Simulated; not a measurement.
# Bi2Te3: response properties, part 3 of 3

This session takes Bi2Te3 and sets out to relax to small forces and stress, get the zone-centre modes, read the electric field gradients at the nuclei and compute the elastic constants.

DFT PBEsol, scalar-relativistic, plane waves, PAW.

## (5) Elastic constants, atoms relaxed

Input file input.yaml:

```yaml
crystal:
  lattice:
    - [2.1901716226, 1.2644961759, 10.1081550181]
    - [-2.1901716226, 1.2644961759, 10.1081550181]
    - [0.0, -2.5289923518, 10.1081550181]
  atoms:
    - { symbol: Bi, position: [0.3998211628, 0.3998211628, 0.3998211628] }
    - { symbol: Bi, position: [0.6001788372, 0.6001788372, 0.6001788372] }
    - { symbol: Te, position: [0.0, 0.0, 0.0] }
    - { symbol: Te, position: [0.2100113902, 0.2100113902, 0.2100113902] }
    - { symbol: Te, position: [0.7899886098, 0.7899886098, 0.7899886098] }
basis:
  ecutwfc: 420
kpoints:
  mp_grid: { grid: [12, 12, 12] }
hamiltonian:
  xc: pbesol
scf:
  occupations: { method: gaussian, width: 0.01 }
output:
  forces: true
  stress: true
  eigenvalues: true
elastic:
  mode: relaxed_ion
  stencil: two_point
```

Launch:

```bash
$ dft run input.yaml --threads 2 --pin off --max-ram 7168MiB --backend cpu --events-out ev --progress --plain --runs-dir out
```

The log of the run:

```text
Warning: RAYON_NUM_THREADS=2 ignored (pool sized by the plan → 2); use --threads N
Engine: dft, x86_64-unknown-linux-gnu
Pseudopotentials: kind: paw
Pseudopotential: Bi, paw, valence charge 15, recommended cutoff 420 eV (normal), Bi.paw
Pseudopotential: Te, paw, valence charge 16, recommended cutoff 420 eV (normal), Te.paw
Functional definition: PBEsol
  exchange = pbesol_x
  correlation = pbesol_c
Crystal: 5 atoms, lattice volume = 167.965 Å³
Basis set: ecut = 420 eV, 3297 PW (Γ), exchange–correlation on 144×144×144 points (8 copies of the dense FFT grid, shifted against one another)
Bands: 47, of which v1, the nominal top of the filled ones, is band 39 counted from 1 (38 counted from 0)
Symmetry: 12 space group operations
Space group: R-3m (ITA 166), of the structure as read, at distance tolerance 5.5e-5 Å
k-points: 189 of 1728
Non-local potential: Bi, projectors of the file, l = 0: 2, l = 1: 2, l = 2: 2, l = 3: 2
Non-local potential: Te, projectors of the file, l = 0: 2, l = 1: 2, l = 2: 2, l = 3: 2
PAW form: soft (Blöchl's): semilocal exchange-correlation on the pseudo side does not see the compensation charge
PAW frozen core: Bi, regenerated for the run's functional, and the local potential with it (the file was generated under x = pbe(κ = 0.804, μ = 0.2195149727645171), c = pbe(β = 0.06672455060314922))
PAW frozen core: Te, regenerated for the run's functional, and the local potential with it (the file was generated under x = pbe(κ = 0.804, μ = 0.2195149727645171), c = pbe(β = 0.06672455060314922))
PAW one-centre angular grid: Bi, 590 points (default); XC on 64 Gauss nodes
PAW one-centre angular grid: Te, 590 points (default); XC on 64 Gauss nodes
Initial density: superposition of atomic densities (neutral atoms: chi_scale 0, normalization atom), corrected by the library's trained network
Initial wavefunctions: pseudopotential atomic-orbital guess
Functional: x = pbesol(κ = 0.804, μ = 0.12345679012345678), c = pbesol(β = 0.046)
SCF iter   1: F=—  HF=-45189.664285 eV  |F-HF|=—  |Δ(HF+E_count)|=         —  Δρ=2.01e-3  dr2=1.21e-2  ethr=1.77e-3  ⟨swp⟩=8.9  Hψ=38965  notcnv=0
preconditioner: auto → Resta (q_TF=auto, 2.401 Å⁻¹)  ε∞=4.2  [insulator: Δε(μ)=0.205 eV  Ē_g=8.445 eV  σ=0.010 eV  W_gap=1.00  n_scr=42 (ndim 8)  ℏωp=15.2 eV  f_vac=0.015  D(μ)=0.00/eV (n_scr^D=0)  ε∞_Penn≈4.2]
SCF iter   2: F=—  HF=-45189.657600 eV  |F-HF|=—  |Δ(HF+E_count)|=   6.68e-3  Δρ=1.07e-3  dr2=2.08e-3  ethr=1.55e-5  ⟨swp⟩=3.0  Hψ=17247  notcnv=0  defer=347
SCF iter   3: F=—  HF=-45189.657389 eV  |F-HF|=—  |Δ(HF+E_count)|=   2.11e-4  Δρ=3.48e-4  dr2=7.04e-4  ethr=2.66e-6  ⟨swp⟩=2.2  Hψ=15216  notcnv=0  defer=347
SCF iter   4: F=—  HF=-45189.657365 eV  |F-HF|=—  |Δ(HF+E_count)|=   2.33e-5  Δρ=1.69e-4  dr2=6.51e-5  ethr=9.03e-7  ⟨swp⟩=1.8  Hψ=9144  notcnv=0  defer=347
SCF iter   5: F=—  HF=-45189.657384 eV  |F-HF|=—  |Δ(HF+E_count)|=   1.85e-5  Δρ=6.44e-5  dr2=1.43e-5  ethr=8.34e-8  ⟨swp⟩=3.0  Hψ=15934  notcnv=0  defer=347
SCF iter   6: F=—  HF=-45189.657403 eV  |F-HF|=—  |Δ(HF+E_count)|=   1.92e-5  Δρ=1.68e-5  dr2=7.49e-7  ethr=1.84e-8  ⟨swp⟩=2.3  Hψ=10982  notcnv=0  defer=347
SCF iter   7: F=—  HF=-45189.657506 eV  |F-HF|=—  |Δ(HF+E_count)|=   1.03e-4  Δρ=4.56e-6  dr2=4.58e-8  ethr=9.61e-10  ⟨swp⟩=3.0  Hψ=15908  notcnv=0  defer=347
SCF iter   8: F=—  HF=-45189.657506 eV  |F-HF|=—  |Δ(HF+E_count)|=   1.93e-8  Δρ=1.24e-6  dr2=2.98e-9  ethr=5.88e-11  ⟨swp⟩=2.0  Hψ=15907  notcnv=0  defer=347
SCF iter   9: F=—  HF=-45189.657506 eV  |F-HF|=—  |Δ(HF+E_count)|=  3.49e-10  Δρ=3.12e-7  dr2=2.32e-10  ethr=3.82e-12  ⟨swp⟩=2.0  Hψ=15907  notcnv=0  defer=347
SCF iter  10: F=—  HF=-45189.657506 eV  |F-HF|=—  |Δ(HF+E_count)|=  1.60e-10  Δρ=8.29e-8  dr2=1.91e-11  ethr=2.97e-13 (applied; sched 1.00e-12)  ⟨swp⟩=2.0  Hψ=14017  notcnv=0  defer=347
SCF iter  11: F=—  HF=-45189.657506 eV  |F-HF|=—  |Δ(HF+E_count)|=  1.46e-11  Δρ=3.13e-8  dr2=2.22e-12  ethr=2.45e-14 (applied; sched 1.00e-12)  ⟨swp⟩=2.0  Hψ=14703  notcnv=0  defer=347
SCF iter  12: F=—  HF=-45189.657506 eV  |F-HF|=—  |Δ(HF+E_count)|=  1.46e-11  Δρ=7.74e-9  dr2=2.97e-13  ethr=2.85e-15 (applied; sched 1.00e-12)  ⟨swp⟩=3.0  Hψ=15867  notcnv=0  defer=347
SCF iter  13: F=-45189.657506 eV  HF=-45189.657506 eV  |F-HF|=1.46e-11  |Δ(HF+E_count)|=    0.00e0  Δρ=2.78e-9  dr2=9.28e-14  ethr=1.00e-12  ⟨swp⟩=10.9  Hψ=37596  notcnv=0
SCF 1 converged in 13 iterations: F = -45189.657506 eV  dr2 = 9.28e-14
relax step   1: F+E_penalty+E_count = -45189.65750582 eV  Δ(F+E_penalty+E_count) = +0.000e0 eV  max|allowed force component| = 2.389e-4 eV/Å  Δτ_max = 0.0000 Å  (13 SCF iters, accepted)
Initial density: handed on by an earlier stage of this run
Initial wavefunctions: pseudopotential atomic-orbital guess (no wavefunctions were taken with the density)
iter 1 solved again at ethr=2.62e-7 eV; its pass at ethr=3.10e-3 eV (dr2=2.04e-4 eV) is discarded
SCF iter   1: F=—  HF=-45189.657430 eV  |F-HF|=—  |Δ(HF+E_count)|=         —  Δρ=2.26e-4  dr2=2.19e-4  ethr=2.62e-7  ⟨swp⟩=4.1  Hψ=64720  notcnv=0
preconditioner: auto → Resta (q_TF=auto, 2.401 Å⁻¹)  ε∞=4.2  [insulator: Δε(μ)=0.214 eV  Ē_g=8.453 eV  σ=0.010 eV  W_gap=1.00  n_scr=42 (ndim 8)  ℏωp=15.2 eV  f_vac=0.012  D(μ)=0.00/eV (n_scr^D=0)  ε∞_Penn≈4.2]
SCF iter   2: F=—  HF=-45189.657390 eV  |F-HF|=—  |Δ(HF+E_count)|=   4.02e-5  Δρ=6.29e-5  dr2=2.45e-5  ethr=2.62e-7  ⟨swp⟩=2.0  Hψ=16250  notcnv=0
SCF iter   3: F=—  HF=-45189.657394 eV  |F-HF|=—  |Δ(HF+E_count)|=   4.26e-6  Δρ=2.12e-5  dr2=1.87e-6  ethr=3.14e-8  ⟨swp⟩=1.3  Hψ=9107  notcnv=0
SCF iter   4: F=—  HF=-45189.657506 eV  |F-HF|=—  |Δ(HF+E_count)|=   1.12e-4  Δρ=6.66e-6  dr2=1.68e-7  ethr=2.40e-9  ⟨swp⟩=2.0  Hψ=15812  notcnv=0
SCF iter   5: F=—  HF=-45189.657506 eV  |F-HF|=—  |Δ(HF+E_count)|=   4.19e-8  Δρ=1.17e-6  dr2=6.33e-9  ethr=2.16e-10  ⟨swp⟩=2.0  Hψ=16254  notcnv=0
SCF iter   6: F=—  HF=-45189.657506 eV  |F-HF|=—  |Δ(HF+E_count)|=   3.35e-9  Δρ=3.24e-7  dr2=6.07e-10  ethr=8.12e-12  ⟨swp⟩=2.0  Hψ=16254  notcnv=0
SCF iter   7: F=—  HF=-45189.657506 eV  |F-HF|=—  |Δ(HF+E_count)|=  7.28e-12  Δρ=1.35e-7  dr2=5.21e-11  ethr=7.78e-13 (applied; sched 1.00e-12)  ⟨swp⟩=3.0  Hψ=16253  notcnv=0
SCF iter   8: F=—  HF=-45189.657506 eV  |F-HF|=—  |Δ(HF+E_count)|=  2.18e-11  Δρ=2.81e-8  dr2=2.67e-12  ethr=6.69e-14 (applied; sched 1.00e-12)  ⟨swp⟩=2.2  Hψ=11918  notcnv=0
SCF iter   9: F=—  HF=-45189.657506 eV  |F-HF|=—  |Δ(HF+E_count)|=  7.28e-12  Δρ=9.95e-9  dr2=3.07e-13  ethr=3.42e-15 (applied; sched 1.00e-12)  ⟨swp⟩=2.0  Hψ=15962  notcnv=0
SCF iter  10: F=-45189.657506 eV  HF=-45189.657506 eV  |F-HF|=0.00e0  |Δ(HF+E_count)|=    0.00e0  Δρ=3.41e-9  dr2=3.75e-14  ethr=1.00e-12  ⟨swp⟩=5.0  Hψ=30418  notcnv=0
SCF 2 converged in 10 iterations: F = -45189.657506 eV  dr2 = 3.75e-14
relax step   2: F+E_penalty+E_count = -45189.65750583 eV  Δ(F+E_penalty+E_count) = -9.190e-9 eV  max|allowed force component| = 1.411e-4 eV/Å  Δτ_max = 0.0001 Å  (10 SCF iters, accepted)
Initial wavefunctions: those handed on with the density
iter 1 solved again at ethr=4.28e-12 eV; its pass at ethr=3.10e-3 eV (dr2=3.34e-9 eV) is discarded
SCF iter   1: F=—  HF=-45189.657501 eV  |F-HF|=—  |Δ(HF+E_count)|=         —  Δρ=4.61e-7  dr2=2.93e-9  ethr=4.28e-12  ⟨swp⟩=3.0  Hψ=34572  notcnv=0
preconditioner: auto → Resta (q_TF=auto, 2.401 Å⁻¹)  ε∞=4.2  [insulator: Δε(μ)=0.217 eV  Ē_g=8.453 eV  σ=0.010 eV  W_gap=1.00  n_scr=42 (ndim 8)  ℏωp=15.2 eV  f_vac=0.012  D(μ)=0.00/eV (n_scr^D=0)  ε∞_Penn≈4.2]
SCF iter   2: F=—  HF=-45189.657506 eV  |F-HF|=—  |Δ(HF+E_count)|=   5.23e-6  Δρ=3.28e-7  dr2=4.05e-10  ethr=3.75e-12  ⟨swp⟩=2.0  Hψ=12518  notcnv=0
SCF iter   3: F=—  HF=-45189.657506 eV  |F-HF|=—  |Δ(HF+E_count)|=  1.16e-10  Δρ=1.68e-7  dr2=9.76e-11  ethr=5.20e-13 (applied; sched 1.00e-12)  ⟨swp⟩=1.8  Hψ=9083  notcnv=0
SCF iter   4: F=—  HF=-45189.657506 eV  |F-HF|=—  |Δ(HF+E_count)|=  2.91e-11  Δρ=6.71e-8  dr2=1.48e-11  ethr=1.25e-13 (applied; sched 1.00e-12)  ⟨swp⟩=1.6  Hψ=9056  notcnv=0  defer=1
SCF iter   5: F=—  HF=-45189.657506 eV  |F-HF|=—  |Δ(HF+E_count)|=  7.28e-12  Δρ=1.81e-8  dr2=5.83e-13  ethr=1.89e-14 (applied; sched 1.00e-12)  ⟨swp⟩=2.0  Hψ=10749  notcnv=0  defer=2
SCF iter   6: F=-45189.657506 eV  HF=-45189.657506 eV  |F-HF|=0.00e0  |Δ(HF+E_count)|=  7.28e-12  Δρ=3.53e-9  dr2=4.61e-14  ethr=1.00e-12  ⟨swp⟩=5.1  Hψ=31616  notcnv=0
SCF 3 converged in 6 iterations: F = -45189.657506 eV  dr2 = 4.61e-14
relax step   3: F+E_penalty+E_count = -45189.65750583 eV  Δ(F+E_penalty+E_count) = -2.365e-9 eV  max|allowed force component| = 1.662e-6 eV/Å  Δτ_max = 0.0000 Å  (6 SCF iters, accepted)
[... from here on, the SCF cycles and remarks between the steps are left out ...]
relax step   1: F+E_penalty+E_count = -45189.65731481 eV  Δ(F+E_penalty+E_count) = +0.000e0 eV  max|allowed force component| = 1.051e-2 eV/Å  Δτ_max = 0.0000 Å  (11 SCF iters, accepted)
relax step   2: F+E_penalty+E_count = -45189.65735070 eV  Δ(F+E_penalty+E_count) = -3.589e-5 eV  max|allowed force component| = 8.533e-4 eV/Å  Δτ_max = 0.0033 Å  (9 SCF iters, accepted)
relax step   3: F+E_penalty+E_count = -45189.65735094 eV  Δ(F+E_penalty+E_count) = -2.439e-7 eV  max|allowed force component| = 9.330e-5 eV/Å  Δτ_max = 0.0003 Å  (7 SCF iters, accepted)
relax step   4: F+E_penalty+E_count = -45189.65735095 eV  Δ(F+E_penalty+E_count) = -5.617e-9 eV  max|allowed force component| = 1.217e-5 eV/Å  Δτ_max = 0.0001 Å  (6 SCF iters, accepted)
relax step   1: F+E_penalty+E_count = -45189.65731825 eV  Δ(F+E_penalty+E_count) = +0.000e0 eV  max|allowed force component| = 1.039e-2 eV/Å  Δτ_max = 0.0000 Å  (12 SCF iters, accepted)
relax step   2: F+E_penalty+E_count = -45189.65735423 eV  Δ(F+E_penalty+E_count) = -3.598e-5 eV  max|allowed force component| = 2.821e-4 eV/Å  Δτ_max = 0.0034 Å  (9 SCF iters, accepted)
relax step   3: F+E_penalty+E_count = -45189.65735425 eV  Δ(F+E_penalty+E_count) = -1.888e-8 eV  max|allowed force component| = 1.480e-5 eV/Å  Δτ_max = 0.0001 Å  (6 SCF iters, accepted)
iter 1 solved again at ethr=1.00e-12 eV; its pass at ethr=3.10e-3 eV (dr2=5.25e-12 eV) is discarded
SCF iter   1: F=—  HF=-45189.657349 eV  |F-HF|=—  |Δ(HF+E_count)|=         —  Δρ=1.17e-7  dr2=4.06e-12  ethr=1.00e-12  ⟨swp⟩=3.1  Hψ=104848  notcnv=0
SCF iter   2: F=—  HF=-45189.657354 eV  |F-HF|=—  |Δ(HF+E_count)|=   5.23e-6  Δρ=5.35e-8  dr2=1.26e-12  ethr=5.20e-15 (applied; sched 1.00e-12)  ⟨swp⟩=4.0  Hψ=70257  notcnv=0
SCF iter   3: F=—  HF=-45189.657354 eV  |F-HF|=—  |Δ(HF+E_count)|=  1.46e-11  Δρ=3.61e-8  dr2=3.76e-13  ethr=1.62e-15 (applied; sched 1.00e-12)  ⟨swp⟩=1.0  Hψ=22388  notcnv=0
SCF iter   4: F=—  HF=-45189.657354 eV  |F-HF|=—  |Δ(HF+E_count)|=    0.00e0  Δρ=2.67e-8  dr2=2.06e-13  ethr=4.83e-16 (applied; sched 1.00e-12)  ⟨swp⟩=1.0  Hψ=22374  notcnv=0
SCF iter   5: F=-45189.657354 eV  HF=-45189.657354 eV  |F-HF|=3.64e-11  |Δ(HF+E_count)|=  2.18e-11  Δρ=1.63e-9  dr2=2.95e-15  ethr=1.00e-12  ⟨swp⟩=3.0  Hψ=87662  notcnv=0
SCF 13 converged in 5 iterations: F = -45189.657354 eV  dr2 = 2.95e-15
Basis set: ecut = 420 eV, 3279 PW (Γ), exchange–correlation on 144×144×144 points (8 copies of the dense FFT grid, shifted against one another)
iter 1 solved again at ethr=1.10e-5 eV; its pass at ethr=3.10e-3 eV (dr2=8.56e-3 eV) is discarded
SCF iter   1: F=—  HF=-45189.662138 eV  |F-HF|=—  |Δ(HF+E_count)|=         —  Δρ=2.97e-3  dr2=9.59e-3  ethr=1.10e-5  ⟨swp⟩=3.6  Hψ=55712  notcnv=0
preconditioner: auto → Resta (q_TF=auto, 2.402 Å⁻¹)  ε∞=4.2  [insulator: Δε(μ)=0.212 eV  Ē_g=8.462 eV  σ=0.010 eV  W_gap=1.00  n_scr=42 (ndim 8)  ℏωp=15.2 eV  f_vac=0.012  D(μ)=0.00/eV (n_scr^D=0)  ε∞_Penn≈4.2]
SCF iter   2: F=—  HF=-45189.658227 eV  |F-HF|=—  |Δ(HF+E_count)|=   3.91e-3  Δρ=1.39e-3  dr2=2.08e-3  ethr=1.10e-5  ⟨swp⟩=3.0  Hψ=17589  notcnv=0
SCF iter   3: F=—  HF=-45189.657236 eV  |F-HF|=—  |Δ(HF+E_count)|=   9.91e-4  Δρ=1.80e-4  dr2=1.37e-4  ethr=2.66e-6  ⟨swp⟩=2.0  Hψ=16727  notcnv=0
SCF iter   4: F=—  HF=-45189.657225 eV  |F-HF|=—  |Δ(HF+E_count)|=   1.14e-5  Δρ=8.43e-5  dr2=9.55e-5  ethr=1.75e-7  ⟨swp⟩=2.3  Hψ=11646  notcnv=0
SCF iter   5: F=—  HF=-45189.657226 eV  |F-HF|=—  |Δ(HF+E_count)|=   1.47e-6  Δρ=2.24e-5  dr2=3.28e-6  ethr=1.22e-7  ⟨swp⟩=1.1  Hψ=8893  notcnv=0
SCF iter   6: F=—  HF=-45189.657340 eV  |F-HF|=—  |Δ(HF+E_count)|=   1.13e-4  Δρ=4.58e-6  dr2=5.87e-8  ethr=4.21e-9  ⟨swp⟩=2.0  Hψ=10576  notcnv=0
SCF iter   7: F=—  HF=-45189.657340 eV  |F-HF|=—  |Δ(HF+E_count)|=   8.32e-9  Δρ=1.36e-6  dr2=3.90e-9  ethr=7.53e-11  ⟨swp⟩=2.0  Hψ=16258  notcnv=0
SCF iter   8: F=—  HF=-45189.657340 eV  |F-HF|=—  |Δ(HF+E_count)|=   2.42e-9  Δρ=3.62e-7  dr2=3.26e-10  ethr=5.00e-12  ⟨swp⟩=2.0  Hψ=16254  notcnv=0
SCF iter   9: F=—  HF=-45189.657340 eV  |F-HF|=—  |Δ(HF+E_count)|=  9.46e-11  Δρ=9.78e-8  dr2=2.92e-11  ethr=4.18e-13 (applied; sched 1.00e-12)  ⟨swp⟩=2.0  Hψ=16254  notcnv=0
SCF iter  10: F=—  HF=-45189.657340 eV  |F-HF|=—  |Δ(HF+E_count)|=  2.91e-11  Δρ=3.16e-8  dr2=3.01e-12  ethr=3.75e-14 (applied; sched 1.00e-12)  ⟨swp⟩=2.6  Hψ=14429  notcnv=0
SCF iter  11: F=—  HF=-45189.657340 eV  |F-HF|=—  |Δ(HF+E_count)|=  7.28e-12  Δρ=9.58e-9  dr2=2.20e-13  ethr=3.86e-15 (applied; sched 1.00e-12)  ⟨swp⟩=2.0  Hψ=13427  notcnv=0
SCF iter  12: F=-45189.657340 eV  HF=-45189.657340 eV  |F-HF|=7.28e-12  |Δ(HF+E_count)|=    0.00e0  Δρ=2.66e-9  dr2=1.40e-14  ethr=1.00e-12  ⟨swp⟩=5.0  Hψ=29971  notcnv=0
SCF 14 converged in 12 iterations: F = -45189.657340 eV  dr2 = 1.40e-14
relax step   1: F+E_penalty+E_count = -45189.65733975 eV  Δ(F+E_penalty+E_count) = +0.000e0 eV  max|allowed force component| = 1.760e-2 eV/Å  Δτ_max = 0.0000 Å  (12 SCF iters, accepted)
iter 1 solved again at ethr=2.55e-8 eV; its pass at ethr=3.10e-3 eV (dr2=1.99e-5 eV) is discarded
SCF iter   1: F=—  HF=-45189.657303 eV  |F-HF|=—  |Δ(HF+E_count)|=         —  Δρ=1.11e-4  dr2=2.11e-5  ethr=2.55e-8  ⟨swp⟩=3.0  Hψ=32046  notcnv=0  defer=351
preconditioner: auto → Resta (q_TF=auto, 2.402 Å⁻¹)  ε∞=4.2  [insulator: Δε(μ)=0.208 eV  Ē_g=8.459 eV  σ=0.010 eV  W_gap=1.00  n_scr=42 (ndim 8)  ℏωp=15.2 eV  f_vac=0.011  D(μ)=0.00/eV (n_scr^D=0)  ε∞_Penn≈4.2]
Step cancelled. What follows is not a result of the run: it is the report of the last solve that finished, which converged after 12 SCF iterations.
Free energy (F): -45189.657340 eV
Harris-Foulkes:  -45189.657340 eV  (|F-HF|=7.28e-12)
Internal energy: -45189.657340 eV  (E = F + TS)
E sigma→0 (E₀):  -45189.657340 eV
Fermi energy:    9.408277 eV
--- Per-component energies (eV) ---
  E_band       = -989.461022
  E_kinetic    = 1146.406496
  E_local      = -6848.464140  (includes V_loc(G=0)·N_el)
  E_nonlocal   = 202.736933
  E_hartree    = 3413.372507
  E_xc         = -671.937707
  E_vxc        = -602.170108  (∫ρ·V_xc dr)
  E_paw        = -34772.367628  (= ΣΔE_a)
  E_vpaw       = -1714.713674  (= ΣTr[D̂ρ^β])
  E_aug_tail   = -0.001540  (compensation charges beyond the density's cutoff)
  E_ewald      = -7660.706212
  E_core_change = 1.303950  (= ΣΔE_core)
  E_smearing   = -0.000000  (= −TS)
  E_closure    = -0.000000  (closes the sum)
  Σ components = -45189.657340   (vs F -45189.657340, Δ=0.00e0)
--- Forces (eV/Å), atoms counted from 1 ---
  atom   1  Bi     0.00000000     0.00000000    -0.00500626
  atom   2  Bi     0.00000000    -0.00000000     0.00500626
  atom   3  Te    -0.00000000     0.00000000    -0.00000000
  atom   4  Te     0.00000000     0.00000000    -0.01759563
  atom   5  Te     0.00000000    -0.00000000     0.01759563
  max |Σ_I F_I| component: 9.86e-32 eV/Å
End of that report.
Error: SIGTERM received: cancelled by the caller after 1 completed SCF iterations
```

It took 23 min on 2 threads of Intel Xeon Platinum 8259CL at 2.50GHz (Skylake/Cascade Lake), shared host.

The run hit its time limit, so its numbers aren't used.

## (6) Results

What follows sums up all 3 parts.

| quantity | value |
| --- | --- |
| largest V_zz, in size | 9.14 ×10²¹ V/m² at Te |

2 runs did not end normally (timeout), so the aim is met only in part. The largest field gradient is at Te3 (9.14 ×10²¹ V/m²); where the nucleus has a quadrupole moment, the product sets the coupling seen in NMR or NQR. η is zero at all sites: each lies on an axis of threefold or higher symmetry, or has no gradient. Spin-orbit coupling is left out, which matters for gradients at heavy nuclei. Spin-orbit coupling is left out, which matters for the bands of Bi, Te. Measured lattice constant a of Bi2Te3: 4.3866 Å (300 K; powder; “Unexplored photoluminescence from bulk and mechanically exfoliated few layers of Bi2Te3”, 2018, pmc:6004008). This calculation gives 4.380 Å (-0.1 %). That is the cell relaxed with PBEsol. Against the measured lattice constant c of Bi2Te3, 30.4978 Å (300 K; powder; “Unusual non saturating Giant Magneto-resistance in single crystalline Bi2Te3 topological insulator”, 2016, arxiv:1611.02859), the calculated 30.324 Å is off by -0.6 %. 2 values of this kind are on record (30.497 to 30.4978 Å); this one was drawn at random among those near their median, those with a stated uncertainty first. The calculation is for a static lattice.
